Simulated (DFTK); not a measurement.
# HfB (Fm-3m) in DFTK: reference runs

Aim: a first look at HfB with PBE, on the cell as given.

Program: DFTK 0.8.2. These are calculated values, not measurements. Logs are shortened: lines on timing, memory, paths and dates and some standing lists are left out, and cuts for length are marked.

**1. Starting point**

Symmetry: Fm-3m, No. 225, cubic system. Conventional cell: a = 4.620 Å, b = 4.620 Å, c = 4.620 Å, α = 90.00°, β = 90.00°, γ = 90.00°. Hf (site symmetry m-3m) is surrounded by 6 B at 2.31 Å. B (site symmetry m-3m) has 6 Hf at 2.31 Å as nearest neighbours.

**2. Single point, PBE**

run.jl reads:

```julia
using DFTK
using PseudoPotentialData
using Unitful, UnitfulAtomic
using LinearAlgebra, Printf
include("save.jl")
disable_threading()

# lattice vectors are the columns
lattice = austrip(1u"Å") * [           0.0           2.31           2.31;
                     2.31            0.0           2.31;
                     2.31           2.31            0.0]
symbols   = [:Hf, :B]
positions = [[0.5, 0.5, 0.5],
             [0.0, 0.0, 0.0]]
pseudopotentials = PseudoFamily("dojo.nc.sr.pbe.v0_4_1.standard.upf")
elements = Dict(s => ElementPsp(s, pseudopotentials) for s in unique(symbols))
atoms    = [elements[s] for s in symbols]

build_model(lattice, positions; symmetries=true) =
    model_DFT(lattice, atoms, positions;
              functionals=PBE(),
              temperature=austrip(0.05u"eV"),
              smearing=Smearing.FermiDirac(),
              symmetries)
Ecut  = 38.0  # hartree
kgrid = [10, 10, 10]
tol   = 1e-6
to_GPa = ustrip(uconvert(u"GPa", 1u"hartree/bohr^3"))

model = build_model(lattice, positions)
basis = PlaneWaveBasis(model; Ecut, kgrid)
display(basis)
scfres = self_consistent_field(basis;
                               tol,
                               nbandsalg=AdaptiveBands(model; n_bands_converge=12))
display(scfres.energies)
@printf "Fermi level: %.6f eV\n" ustrip(auconvert(u"eV", something(scfres.εF, NaN)))
forces = compute_forces_cart(scfres)
println("Forces (eV/Å)")
for (s, f) in zip(symbols, forces)
    @printf "%-3s %12.6f %12.6f %12.6f\n" s ustrip.(auconvert.(u"eV/Å", f))...
end
stress = compute_stresses_cart(scfres)
println("Stress (GPa)")
display(round.(stress * to_GPa; digits=4))
println("Levels at the first k-point (eV): ", round.(ustrip.(auconvert.(u"eV", scfres.eigenvalues[1][1:scfres.n_bands_converge])); digits=4))
save_scf!(scfres; forces, stress)
```

Potentials or basis: dojo.nc.sr.pbe.v0_4_1.standard.upf (PBE).

Launch:

```console
julia --threads=1 run.jl  # save.jl only writes the numbers to a file and isn't shown; printed stress counts tension as positive; times include loading and compiling
```

Output:

```text
PlaneWaveBasis discretization:

    Ecut                 : 38.0 Ha
    fft_size             : (40, 40, 40), 64000 total points
    kgrid                : MonkhorstPack([10, 10, 10])
    num.   red. kpoints  : 1000
    num. irred. kpoints  : 47

    Discretized Model(gga_x_pbe+gga_c_pbe, 3D):
        lattice (in Bohr)    : [0         , 4.36527   , 4.36527   ]
                               [4.36527   , 0         , 4.36527   ]
                               [4.36527   , 4.36527   , 0         ]
        unit cell volume     : 166.37 Bohr³

        atoms                : BHf
        pseudopot. family    : PseudoFamily("dojo.nc.sr.pbe.v0_4_1.standard.upf")

        num. electrons       : 15
        spin polarization    : none
        temperature          : 0.0018375 Ha
        smearing             : DFTK.Smearing.FermiDirac()

        terms                : Kinetic()
                               AtomicLocal()
                               AtomicNonlocal()
                               Ewald(nothing)
                               PspCorrection()
                               Hartree()
                               Xc(gga_x_pbe, gga_c_pbe)
                               Entropy()
n     Energy            log10(ΔE)   log10(Δρ)   Diag   Δtime
---   ---------------   ---------   ---------   ----   ------
  1   -59.32057696530                   -0.76    5.1    5.86s
  2   -59.36320057763       -1.37       -1.16    2.0    3.47s
  3   -59.37269639048       -2.02       -2.13    3.2    4.04s
  4   -59.37271749021       -4.68       -2.50    1.9    3.06s
  5   -59.37272771560       -4.99       -3.38    2.2    2.75s
  6   -59.37272797058       -6.59       -3.94    3.3    3.94s
  7   -59.37272797600       -8.27       -4.46    2.7    3.61s
  8   -59.37272797786       -8.73       -5.25    2.1    3.22s
  9   -59.37272797794      -10.08       -5.87    3.2    4.07s
 10   -59.37272797794      -11.63       -6.78    2.2    3.43s
Energy breakdown (in Ha):
    Kinetic             16.7444988
    AtomicLocal         -27.5690788
    AtomicNonlocal      2.8311752
    Ewald               -44.6676345
    PspCorrection       2.2840808
    Hartree             6.5978562
    Xc                  -15.5932087
    Entropy             -0.0004170

    total               -59.372727977943
Fermi level: 10.696984 eV
Forces (eV/Å)
Hf     -0.000000    -0.000000    -0.000000
B      -0.000000    -0.000000    -0.000000
Stress (GPa)
3×3 StaticArraysCore.SMatrix{3, 3, Float64, 9} with indices SOneTo(3)×SOneTo(3):
 -30.6564   -0.0       0.0
   0.0     -30.6564   -0.0
  -0.0       0.0     -30.6564
Levels at the first k-point (eV): [-49.0475, -17.5588, -17.5588, -17.5588, 1.1429, 12.9259, 12.9259, 12.9259, 14.686, 14.686, 14.686, 14.9505]
```

Wall time 98 s (1 thread of Intel Xeon Platinum 8488C (Sapphire Rapids), shared host); peak memory 1.7 GiB.

What came out:

```yaml
Free_energy: -1615.6142 eV
Pressure: 30.7 GPa
Band_gap_on_the_k_mesh: none (metal or under the smearing width)
```

Caveat: the pressure on the cell as given is tens of GPa.
